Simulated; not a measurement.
# TiSi2: a test of stability by relaxation, part 3 of 3

The task, for TiSi2: disturb the structure and relax it again.

DFT PBEsol, scalar-relativistic, plane waves, PAW. The steps go on from the part before.

### Step 9. Relaxing from there

File input.yaml:

```yaml
crystal:
  lattice:
    - [3.304093365, 0.209023261, 0.1456564236]
    - [0.2414087281, 2.9457072306, -0.2173377055]
    - [0.4137718797, -0.5345742789, 8.3733411386]
  atoms:
    - { symbol: Ti, position: [0.5058305349, 0.4940386824, 0.5006917514] }
    - { symbol: Ti, position: [-0.0033911672, -0.0008688547, 0.0006009933] }
    - { symbol: Si, position: [0.4954271167, 0.5073965178, 0.8306173441] }
    - { symbol: Si, position: [-0.0005152045, -0.0023565466, 0.3310217574] }
    - { symbol: Si, position: [-0.000178624, 0.0004028675, 0.668494807] }
    - { symbol: Si, position: [0.5028273441, 0.5013873336, 0.1685733467] }
basis:
  ecutwfc: 420
kpoints:
  mp_grid: { grid: [12, 10, 4] }
hamiltonian:
  xc: pbesol
scf:
  occupations: { method: gaussian, width: 0.15 }
output:
  forces: true
  stress: true
  eigenvalues: true
relax:
  adjacent_minimum: "off"
  f_tol: 0.01
  max_steps: 80
  cell: { stress_tol: 0.1 }
```

Started as:

```bash
$ dft run input.yaml --threads 2 --pin off --max-ram 5120MiB --backend cpu --events-out ev --progress --plain --runs-dir out
```

Standard output:

```text
Warning: RAYON_NUM_THREADS=2 ignored (pool sized by the plan → 2); use --threads N
Engine: dft, x86_64-unknown-linux-gnu
Pseudopotentials: kind: paw
Pseudopotential: Ti, paw, valence charge 12, recommended cutoff 420 eV (normal), Ti.paw
Pseudopotential: Si, paw, valence charge 4, recommended cutoff 420 eV (normal), Si.paw
Functional definition: PBEsol
  exchange = pbesol_x
  correlation = pbesol_c
Crystal: 6 atoms, lattice volume = 80.475 Å³
Basis set: ecut = 420 eV, 1555 PW (Γ), exchange–correlation on 48×40×120 points (8 copies of the dense FFT grid, shifted against one another)
Bands: 26, of which v1, the nominal top of the filled ones, is band 20 counted from 1 (19 counted from 0)
Symmetry: 1 space group operations
Space group: P1 (ITA 1), of the structure as read, at distance tolerance 4.3e-5 Å
k-points: 244 of 480 (time reversal used)
Non-local potential: Ti, projectors of the file, l = 0: 3, l = 1: 2, l = 2: 3, l = 3: 1
Non-local potential: Si, projectors of the file, l = 0: 2, l = 1: 2, l = 2: 2
PAW form: soft (Blöchl's): semilocal exchange-correlation on the pseudo side does not see the compensation charge
PAW frozen core: Ti, regenerated for the run's functional, and the local potential with it (the file was generated under x = pbe(κ = 0.804, μ = 0.2195149727645171), c = pbe(β = 0.06672455060314922))
PAW frozen core: Si, regenerated for the run's functional, and the local potential with it (the file was generated under x = pbe(κ = 0.804, μ = 0.2195149727645171), c = pbe(β = 0.06672455060314922))
PAW one-centre angular grid: Ti, 590 points (default); XC on 64 Gauss nodes
PAW one-centre angular grid: Si, 110 points (default); XC on 64 Gauss nodes
Initial density: superposition of atomic densities (neutral atoms: chi_scale 0, normalization atom), corrected by the library's trained network
Initial wavefunctions: pseudopotential atomic-orbital guess
Functional: x = pbesol(κ = 0.804, μ = 0.12345679012345678), c = pbesol(β = 0.046)
SCF iter   1: F=—  HF=-7434.877869 eV  |F-HF|=—  |Δ(HF+E_count)|=         —  Δρ=6.30e-3  dr2=3.11e-2  ethr=1.77e-3  ⟨swp⟩=6.0  Hψ=31298  notcnv=0
preconditioner: auto → Kerker (q_TF=auto, 2.428 Å⁻¹)  [metal: Δε(μ)=0.004 eV  Ē_g=6.361 eV  σ=0.150 eV  W_gap=0.01  n_scr=20 (ndim 8)  ℏωp=20.3 eV  f_vac=0.000  D(μ)=4.06/eV (n_scr^D=38)]
SCF iter   2: F=—  HF=-7434.872890 eV  |F-HF|=—  |Δ(HF+E_count)|=   4.98e-3  Δρ=3.49e-3  dr2=8.78e-3  ethr=7.78e-5  ⟨swp⟩=1.0  Hψ=8296  notcnv=0
SCF iter   3: F=—  HF=-7434.871120 eV  |F-HF|=—  |Δ(HF+E_count)|=   1.77e-3  Δρ=4.04e-4  dr2=1.50e-4  ethr=2.20e-5  ⟨swp⟩=2.6  Hψ=8939  notcnv=0
SCF iter   4: F=—  HF=-7434.871099 eV  |F-HF|=—  |Δ(HF+E_count)|=   2.04e-5  Δρ=1.10e-4  dr2=6.78e-6  ethr=3.76e-7  ⟨swp⟩=2.2  Hψ=9020  notcnv=0
SCF iter   5: F=—  HF=-7434.871004 eV  |F-HF|=—  |Δ(HF+E_count)|=   9.54e-5  Δρ=2.35e-5  dr2=2.49e-7  ethr=1.69e-8  ⟨swp⟩=2.9  Hψ=11727  notcnv=0
SCF iter   6: F=-7434.871004 eV  HF=-7434.871004 eV  |F-HF|=3.28e-9  |Δ(HF+E_count)|=   1.45e-8  Δρ=4.01e-6  dr2=1.09e-8  ethr=2.50e-10  ⟨swp⟩=6.4  Hψ=25850  notcnv=0
SCF 1 converged in 6 iterations: F = -7434.871004 eV  dr2 = 1.09e-8
relax step   1: F+E_penalty+E_count = -7434.87100368 eV  Δ(F+E_penalty+E_count) = +0.000e0 eV  max|allowed force component| = 6.091e-1 eV/Å  Δτ_max = 0.0000 Å  P = +12.949 GPa  Ω = 80.475 Å³  (6 SCF iters, dr2 threshold 1.00e-7 eV, accepted)
Crystal: 6 atoms, lattice volume = 82.006 Å³
Basis set: ecut = 420 eV, 1583 PW (Γ), exchange–correlation on 48×40×120 points (8 copies of the dense FFT grid, shifted against one another)
Initial density: handed on by an earlier stage of this run
Initial wavefunctions: those handed on with the density
iter 1 solved again at ethr=4.59e-4 eV; its pass at ethr=3.10e-3 eV (dr2=1.84e-1 eV) is discarded
SCF iter   1: F=—  HF=-7435.953312 eV  |F-HF|=—  |Δ(HF+E_count)|=         —  Δρ=1.35e-2  dr2=1.85e-1  ethr=4.59e-4  ⟨swp⟩=1.0  Hψ=35544  notcnv=0
preconditioner: auto → Kerker (q_TF=auto, 2.421 Å⁻¹)  [metal: Δε(μ)=0.003 eV  Ē_g=6.336 eV  σ=0.150 eV  W_gap=0.01  n_scr=20 (ndim 8)  ℏωp=20.1 eV  f_vac=0.000  D(μ)=4.55/eV (n_scr^D=48)]
SCF iter   2: F=—  HF=-7435.916398 eV  |F-HF|=—  |Δ(HF+E_count)|=   3.69e-2  Δρ=7.05e-3  dr2=4.90e-2  ethr=4.59e-4  ⟨swp⟩=1.7  Hψ=6654  notcnv=0
SCF iter   3: F=—  HF=-7435.901962 eV  |F-HF|=—  |Δ(HF+E_count)|=   1.44e-2  Δρ=8.34e-4  dr2=4.85e-4  ethr=1.22e-4  ⟨swp⟩=2.1  Hψ=8620  notcnv=0
SCF iter   4: F=—  HF=-7435.901851 eV  |F-HF|=—  |Δ(HF+E_count)|=   1.11e-4  Δρ=1.90e-4  dr2=2.58e-5  ethr=1.21e-6  ⟨swp⟩=2.2  Hψ=9497  notcnv=0
SCF iter   5: F=—  HF=-7435.901849 eV  |F-HF|=—  |Δ(HF+E_count)|=   2.33e-6  Δρ=3.80e-5  dr2=1.08e-6  ethr=6.45e-8  ⟨swp⟩=2.2  Hψ=8627  notcnv=0
SCF iter   6: F=-7435.901848 eV  HF=-7435.901848 eV  |F-HF|=1.31e-8  |Δ(HF+E_count)|=   2.18e-7  Δρ=5.75e-6  dr2=2.68e-8  ethr=1.50e-9  ⟨swp⟩=6.5  Hψ=30099  notcnv=0
SCF 2 converged in 6 iterations: F = -7435.901848 eV  dr2 = 2.68e-8
relax step   2: F+E_penalty+E_count = -7435.90184841 eV  Δ(F+E_penalty+E_count) = -1.031e0 eV  max|allowed force component| = 1.482e-1 eV/Å  Δτ_max = 0.0248 Å  P = +5.556 GPa  Ω = 82.006 Å³  energy of the carried Pulay correction = -3.369e-4 eV  (6 SCF iters, dr2 threshold 6.00e-7 eV, accepted)
Crystal: 6 atoms, lattice volume = 81.718 Å³
Basis set: ecut = 420 eV, 1581 PW (Γ), exchange–correlation on 48×40×120 points (8 copies of the dense FFT grid, shifted against one another)
iter 1 solved again at ethr=2.24e-4 eV; its pass at ethr=3.10e-3 eV (dr2=8.95e-2 eV) is discarded
SCF iter   1: F=—  HF=-7436.584251 eV  |F-HF|=—  |Δ(HF+E_count)|=         —  Δρ=1.10e-2  dr2=9.09e-2  ethr=2.24e-4  ⟨swp⟩=1.0  Hψ=35782  notcnv=0
preconditioner: auto → Kerker (q_TF=auto, 2.422 Å⁻¹)  [metal: Δε(μ)=0.004 eV  Ē_g=6.338 eV  σ=0.150 eV  W_gap=0.02  n_scr=20 (ndim 8)  ℏωp=20.1 eV  f_vac=0.000  D(μ)=2.94/eV (n_scr^D=22)]
SCF iter   2: F=—  HF=-7436.563231 eV  |F-HF|=—  |Δ(HF+E_count)|=   2.10e-2  Δρ=6.31e-3  dr2=3.06e-2  ethr=2.24e-4  ⟨swp⟩=1.0  Hψ=6344  notcnv=0
SCF iter   3: F=—  HF=-7436.552863 eV  |F-HF|=—  |Δ(HF+E_count)|=   1.04e-2  Δρ=5.61e-4  dr2=1.95e-4  ethr=7.65e-5  ⟨swp⟩=2.4  Hψ=8992  notcnv=0
SCF iter   4: F=—  HF=-7436.552774 eV  |F-HF|=—  |Δ(HF+E_count)|=   8.86e-5  Δρ=1.54e-4  dr2=1.80e-5  ethr=4.88e-7  ⟨swp⟩=2.6  Hψ=11037  notcnv=0
SCF iter   5: F=—  HF=-7436.552772 eV  |F-HF|=—  |Δ(HF+E_count)|=   1.81e-6  Δρ=3.39e-5  dr2=8.12e-7  ethr=4.50e-8  ⟨swp⟩=2.2  Hψ=9369  notcnv=0
SCF iter   6: F=-7436.552772 eV  HF=-7436.552772 eV  |F-HF|=8.01e-9  |Δ(HF+E_count)|=   1.20e-7  Δρ=3.81e-6  dr2=1.39e-8  ethr=1.50e-9  ⟨swp⟩=6.3  Hψ=30219  notcnv=0
SCF 3 converged in 6 iterations: F = -7436.552772 eV  dr2 = 1.39e-8
relax step   3: F+E_penalty+E_count = -7436.55277213 eV  Δ(F+E_penalty+E_count) = -6.509e-1 eV  max|allowed force component| = 4.904e-2 eV/Å  Δτ_max = 0.0136 Å  P = +3.131 GPa  Ω = 81.718 Å³  energy of the carried Pulay correction = -2.740e-4 eV  (6 SCF iters, dr2 threshold 6.00e-7 eV, accepted)
[... 12 lines left out ...]
relax step   4: F+E_penalty+E_count = -7436.76960787 eV  Δ(F+E_penalty+E_count) = -2.168e-1 eV  max|allowed force component| = 3.915e-2 eV/Å  Δτ_max = 0.0145 Å  P = +2.565 GPa  Ω = 81.348 Å³  energy of the carried Pulay correction = -1.929e-4 eV  (6 SCF iters, dr2 threshold 6.00e-7 eV, accepted)
[... 13 lines left out ...]
relax step   5: F+E_penalty+E_count = -7436.78572609 eV  Δ(F+E_penalty+E_count) = -1.612e-2 eV  max|allowed force component| = 4.278e-2 eV/Å  Δτ_max = 0.0078 Å  P = +0.474 GPa  Ω = 82.415 Å³  energy of the carried Pulay correction = -4.257e-4 eV  (6 SCF iters, dr2 threshold 6.00e-7 eV, accepted)
[... 13 lines left out ...]
relax step   6: F+E_penalty+E_count = -7436.78671623 eV  Δ(F+E_penalty+E_count) = -9.901e-4 eV  max|allowed force component| = 2.060e-2 eV/Å  Δτ_max = 0.0033 Å  P = +0.080 GPa  Ω = 82.617 Å³  energy of the carried Pulay correction = -4.695e-4 eV  (6 SCF iters, dr2 threshold 6.00e-7 eV, accepted)
[... 13 lines left out ...]
relax step   7: F+E_penalty+E_count = -7436.78683858 eV  Δ(F+E_penalty+E_count) = -1.224e-4 eV  max|allowed force component| = 6.027e-3 eV/Å  Δτ_max = 0.0023 Å  P = -0.017 GPa  Ω = 82.674 Å³  energy of the carried Pulay correction = -4.820e-4 eV  (6 SCF iters, dr2 threshold 1.40e-7 eV, accepted)
[... 10 lines left out ...]
relax step   8: F+E_penalty+E_count = -7436.79961565 eV  Δ(F+E_penalty+E_count) = -1.278e-2 eV  max|allowed force component| = 7.684e-3 eV/Å  Δτ_max = 0.0000 Å  P = +0.240 GPa  Ω = 82.674 Å³  stress off target by 6.20e-1 GPa  SCF on the basis re-selected at this cell (its energy is not comparable with the rows above)  (6 SCF iters)
[... 14 lines left out ...]
relax step   9: F+E_penalty+E_count = -7436.79988930 eV  Δ(F+E_penalty+E_count) = -2.736e-4 eV  max|allowed force component| = 2.011e-3 eV/Å  Δτ_max = 0.0007 Å  P = +0.011 GPa  Ω = 82.797 Å³  energy of the carried Pulay correction = -2.453e-5 eV  (6 SCF iters, dr2 threshold 6.00e-7 eV, accepted)
iter 1 solved again at ethr=1.28e-7 eV; its pass at ethr=3.10e-3 eV (dr2=5.10e-5 eV) is discarded
SCF iter   1: F=—  HF=-7436.800024 eV  |F-HF|=—  |Δ(HF+E_count)|=         —  Δρ=3.24e-5  dr2=1.87e-8  ethr=1.28e-7  ⟨swp⟩=2.9  Hψ=45496  notcnv=0
eigensolver tolerance schedule: the retry pair's looser diagonalisation over-reported the residual by 2731.93 of it (diagonalisation noise at 0.13 of the residual, at the tolerance the schedule requests for it); recorded, not acted on — ethr = c·dr2/N_el stays at c = 1.0e-1
preconditioner: auto → Kerker (q_TF=auto, 2.417 Å⁻¹)  [metal: Δε(μ)=0.015 eV  Ē_g=6.275 eV  σ=0.150 eV  W_gap=0.06  n_scr=22 (ndim 8)  ℏωp=20.0 eV  f_vac=0.000  D(μ)=2.31/eV (n_scr^D=12)]
SCF iter   2: F=—  HF=-7436.799914 eV  |F-HF|=—  |Δ(HF+E_count)|=   1.10e-4  Δρ=1.64e-5  dr2=5.02e-9  ethr=4.67e-11  ⟨swp⟩=2.3  Hψ=11408  notcnv=0
iter 3 did not close the SCF: its close was put off for the readings that it lacked (scf_convergence_deferred on its scf_iter line)
SCF iter   3: F=-7436.799914 eV  HF=-7436.799914 eV  |F-HF|=4.33e-10  |Δ(HF+E_count)|=   5.22e-8  Δρ=1.24e-6  dr2=2.30e-10  ethr=1.26e-11  ⟨swp⟩=1.1  Hψ=6394  notcnv=0
iter 4 did not close the SCF: its close was put off for the readings that it lacked (scf_convergence_deferred on its scf_iter line)
SCF iter   4: F=-7436.799914 eV  HF=-7436.799914 eV  |F-HF|=3.64e-12  |Δ(HF+E_count)|=  2.86e-10  Δρ=1.79e-7  dr2=1.31e-11  ethr=1.00e-12  ⟨swp⟩=2.0  Hψ=7372  notcnv=0
iter 5 did not close the SCF: its close was put off for the readings that it lacked (scf_convergence_deferred on its scf_iter line)
SCF iter   5: F=-7436.799914 eV  HF=-7436.799914 eV  |F-HF|=2.73e-12  |Δ(HF+E_count)|=  1.82e-12  Δρ=8.54e-8  dr2=3.75e-12  ethr=1.00e-12  ⟨swp⟩=1.0  Hψ=6344  notcnv=0
iter 6 did not close the SCF: its close was put off for the readings that it lacked (scf_convergence_deferred on its scf_iter line)
SCF iter   6: F=-7436.799914 eV  HF=-7436.799914 eV  |F-HF|=1.82e-12  |Δ(HF+E_count)|=    0.00e0  Δρ=1.95e-8  dr2=1.71e-13  ethr=1.00e-12  ⟨swp⟩=1.0  Hψ=6344  notcnv=0
SCF iter   7: F=-7436.799914 eV  HF=-7436.799914 eV  |F-HF|=1.82e-12  |Δ(HF+E_count)|=    0.00e0  Δρ=2.46e-9  dr2=4.86e-15  ethr=1.00e-12  ⟨swp⟩=1.1  Hψ=13857  notcnv=0
SCF 10 converged in 7 iterations: F = -7436.799914 eV  dr2 = 4.86e-15
relax step  10: F+E_penalty+E_count = -7436.79991421 eV  Δ(F+E_penalty+E_count) = -2.491e-5 eV  max|allowed force component| = 2.017e-3 eV/Å  Δτ_max = 0.0000 Å  P = +0.011 GPa  Ω = 82.797 Å³  stress off target by 3.16e-2 GPa  SCF on the basis re-selected at this cell (its energy is not comparable with the rows above)  (7 SCF iters)
basis re-selected at this cell: Δ(F+E_penalty+E_count) = -2.491e-5 eV, ΔP = -0.000 GPa vs the last step (what re-selecting the basis moved, of the pressure what is left beyond the Pulay correction that the steps carried, after the strain that the cell walked since its last selection, with what the two solves' SCF thresholds leave and, on support functions, any second-order correction that the steps lacked; it is no measure of the basis error at this ecutwfc). This SCF's stress stands 3.16e-2 GPa from its target on what of the cell is left free (relax.cell.stress_tol is 1.00e-1 GPa) and its largest allowed force component is 2.02e-3 eV/Å (relax.f_tol is 1.00e-2 eV/Å): within both
SCF converged after 7 iterations
Free energy (F): -7436.799914 eV
Harris-Foulkes:  -7436.799914 eV  (|F-HF|=1.82e-12)
Internal energy: -7436.773965 eV  (E = F + TS)
E sigma→0 (E₀):  -7436.786939 eV
Entropy (-TS):   -0.025950 eV (-4.325 meV/atom)
Fermi energy:    12.715313 eV
--- Per-component energies (eV) ---
  E_band       = -204.298112
  E_kinetic    = 720.790824
  E_local      = -2027.712965  (includes V_loc(G=0)·N_el)
  E_nonlocal   = 119.286509
  E_hartree    = 888.101824
  E_xc         = -421.063106
  E_vxc        = -442.095728  (∫ρ·V_xc dr)
  E_paw        = -4040.232424  (= ΣΔE_a)
  E_vpaw       = -350.770679  (= ΣTr[D̂ρ^β])
  E_aug_tail   = 0.000280  (compensation charges beyond the density's cutoff)
  E_ewald      = -2676.349919
  E_core_change = 0.405011  (= ΣΔE_core)
  E_smearing   = -0.025950  (= −TS)
  E_closure    = 0.000000  (closes the sum)
  Σ components = -7436.799914   (vs F -7436.799914, Δ=0.00e0)
--- Forces (eV/Å), atoms counted from 1 ---
  atom   1  Ti     0.00000357    -0.00003691     0.00005700
  atom   2  Ti    -0.00004037    -0.00000410     0.00001679
  atom   3  Si     0.00028732    -0.00064318     0.00190031
  atom   4  Si     0.00026023    -0.00007440     0.00195603
  atom   5  Si    -0.00024903     0.00018139    -0.00201673
  atom   6  Si    -0.00026172     0.00057721    -0.00191340
  max |Σ_I F_I| component: 9.48e-10 eV/Å
--- Stress (GPa, compression-positive) ---
        0.020041       0.011574       0.016196
        0.011574       0.014369      -0.008210
        0.016196      -0.008210      -0.002387
  P = ⅓ Tr σ = 0.0107 GPa (0.107 kbar)
--- Band table (eV; the first three rows and the last of 244) ---
  k-point 0: bands = ["-43.1887", "-43.1884", "-19.6531", "-19.6409", "-19.6271", "-19.6263", "-19.3413", "-19.3409", "0.0041", "1.2113", "3.7353", "7.8326", "8.6194", "10.4990", "11.3759", "11.3915", "12.0408", "12.3568", "13.1475", "13.5564", "14.7790", "14.7806", "15.2012", "15.2595", "15.3443", "15.8443"]
  k-point 1: bands = ["-43.1886", "-43.1884", "-19.6513", "-19.6427", "-19.6270", "-19.6264", "-19.3413", "-19.3410", "0.1264", "0.9386", "4.2136", "6.6435", "9.8799", "10.5884", "11.1869", "11.4514", "11.9432", "12.2031", "13.4956", "13.6512", "14.3741", "14.5733", "15.1673", "15.1821", "15.2096", "15.2508"]
  k-point 2: bands = ["-43.1886", "-43.1885", "-19.6470", "-19.6470", "-19.6267", "-19.6267", "-19.3411", "-19.3411", "0.4708", "0.4708", "5.2951", "5.2952", "10.8409", "10.8409", "11.2849", "11.2850", "11.7606", "11.7606", "13.9310", "13.9310", "14.2642", "14.2642", "14.4533", "14.4533", "15.2301", "15.2301"]
  k-point 243: bands = ["-43.1394", "-43.1394", "-19.7081", "-19.7081", "-19.6739", "-19.6739", "-19.5853", "-19.5852", "5.6685", "5.6686", "7.3970", "7.3970", "7.5293", "7.5293", "7.6523", "7.6523", "10.6671", "10.6671", "11.4028", "11.4028", "11.9945", "11.9945", "13.8217", "13.8218", "15.8470", "15.8470"]
--- Relaxed structure (8 steps of the walk, 8 accepted, 2 SCFs on fresh bases) ---
  F+E_penalty+E_count = -7436.79991421 eV   max|allowed force component| = 2.017e-3 eV/Å   (the final SCF, on the basis selected at the relaxed cell)
  cell:  # Å, volume = 82.7973 Å³
    - [3.404536350927625, -0.037846618328505825, -0.01248251933438721]
    - [0.03210134817377859, 2.914997613342213, -0.015485093662103627]
    - [0.03030017873748786, 0.04445920389891733, 8.341583461553624]
  atoms:
    - { symbol: Ti, position: [0.49999984592273333, 0.49999977051097394, 0.4999995655961375] }
    - { symbol: Ti, position: [9.110843915851296e-7, 1.6926984351969977e-6, -1.946753153305116e-7] }
    - { symbol: Si, position: [0.4999881913162246, 0.5000610186572942, 0.8308907884532007] }
    - { symbol: Si, position: [-1.0291105932183978e-5, -2.4128826613635176e-6, 0.3308893461846053] }
    - { symbol: Si, position: [9.83045593718878e-6, -5.147877748905294e-6, 0.6691111969227038] }
    - { symbol: Si, position: [0.5000115123266455, 0.4999450788937068, 0.1691092974186682] }
```

Wall time 2.4 min (2 threads of Intel Xeon 6975P-C (Granite Rapids), shared host); peak memory 0.72 GiB.

Step by step:

```csv
step,energy from step 1 (eV/cell),largest force component (eV/Å),pressure (GPa),volume (Å³)
1,0.0000,0.6091,12.95,80.48
2,-1.0308,0.1482,5.56,82.01
3,-1.6818,0.0490,3.13,81.72
4,-1.8986,0.0392,2.57,81.35
5,-1.9147,0.0428,0.47,82.41
6,-1.9157,0.0206,0.08,82.62
7,-1.9158,0.0060,-0.02,82.67
8,-1.9286,0.0077,0.24,82.67
9,-1.9289,0.0020,0.01,82.80
10,-1.9289,0.0020,0.01,82.80
```

Step 1 is the start. Steps 8, 10 each repeat the geometry before them on a plane-wave basis chosen anew, so the energy can jump there without any move.

|  | before | after | change |
| --- | --- | --- | --- |
| a (Å) | 3.314 | 3.405 | +2.7 % |
| b (Å) | 2.964 | 2.915 | -1.6 % |
| c (Å) | 8.401 | 8.342 | -0.7 % |
| α (°) | 97.60 | 90.00 | -7.8 % |
| β (°) | 84.90 | 90.01 | +6.0 % |
| γ (°) | 81.91 | 90.00 | +9.9 % |
| volume (Å³/atom) | 13.41 | 13.80 | +2.9 % |
| shortest distance (Å) | 2.276 | 2.616 | +14.9 % |
| space group (0.01 Å) | P1 | Immm | changed |

### Step 10. Summary of results

The summary covers parts 1 to 3. Changes of volume or cell count from the first structure of part 1.

```
                                                                           quantity                                    value
                  cost of the disturbance (test of stability by relaxation, step 3)                           988.9 meV/atom
end of the relaxation, from the reference (test of stability by relaxation, step 3)                            -0.0 meV/atom
                        final space group (test of stability by relaxation, step 3)  Immm (tolerance 0.05 Å; reference Immm)
                            volume change (test of stability by relaxation, step 3)                                  -0.00 %
                  cost of the disturbance (test of stability by relaxation, step 7)                           321.8 meV/atom
end of the relaxation, from the reference (test of stability by relaxation, step 7)                            +0.3 meV/atom
                        final space group (test of stability by relaxation, step 7)  Immm (tolerance 0.05 Å; reference Immm)
                            volume change (test of stability by relaxation, step 7)                                  -0.09 %
```

**Reading.** Test of stability by relaxation, step 3: it comes back to the reference (within 1.5 meV/atom), so the structure resists this disturbance. 
